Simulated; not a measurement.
Program: an electronic-structure code.

Input file:

```yaml
accuracy: low
crystal:
  lattice:
    - [-3.922699, -2.264771, 5.242162]
    - [3.922699, -2.264771, 5.242162]
    - [0.0, 4.529543, 5.242162]
  atoms:
    - { symbol: Tl, position: [-0.00639132, -0.01176915, 0.03027909] }
    - { symbol: Sb, position: [0.21543353, 0.27483788, 0.2267117] }
    - { symbol: F, position: [0.13746604, 0.1936311, 0.5290761] }
    - { symbol: F, position: [0.14622048, 0.57621609, 0.1856858] }
    - { symbol: F, position: [0.26509056, 0.99597259, 0.21618021] }
    - { symbol: F, position: [0.28238581, 0.35004561, 0.89426213] }
    - { symbol: F, position: [0.92715156, 0.34388968, 0.19933294] }
    - { symbol: F, position: [0.5120582, 0.24472083, 0.17382309] }
    - { symbol: Tl, position: [0.5454192, 0.48481582, 0.50460244] }
    - { symbol: Sb, position: [0.75207154, 0.73495823, 0.79645572] }
    - { symbol: F, position: [0.71858882, 0.77049649, 0.05767384] }
    - { symbol: F, position: [0.69400103, -0.07008729, 0.54197111] }
    - { symbol: F, position: [0.82625876, 0.50680654, 0.68791412] }
    - { symbol: F, position: [0.45888804, 0.73592262, 0.8554591] }
    - { symbol: F, position: [0.02769723, 0.78695965, 0.68761741] }
total_charge: 1
basis:
  ecutwfc: 420.0
kpoints:
  mp_grid: { grid: [2, 2, 2] }
hamiltonian:
  xc: pbe
  dispersion: d3bj
scf:
  occupations: { method: fermi_dirac, width: 0.05 }
  lower_state_search: "off"
  max_iter: 63
md:
  timestep: 3.0
  n_steps: 25
  ensemble: nvt_langevin
  temperature: 1120.0
  initial_velocities: maxwell_boltzmann
  seed: 951246
  temperature_schedule: [{ n_steps: 500, end_temperature: 100.0 }]
```

Command:

```bash
$ dft run input.yaml --threads 1 --pin off --max-ram 3072MiB --backend cpu --events-out ev --progress --plain --runs-dir out
```

What happens when this is run?

The program refused the input.

```
Error: invalid value for `md.temperature_schedule`: takes 500 steps (the sum of its n_steps), more than the run's md.n_steps: 25 — raise that, or shorten the schedule
```

Timing: the PBE-D3(BJ) dynamics run behind this (15 atoms in its input) lasted 0.24 s of wall time on one thread of Arm Neoverse V2, with a peak memory of 0.1 GiB. The host was shared, and the program was a development build.
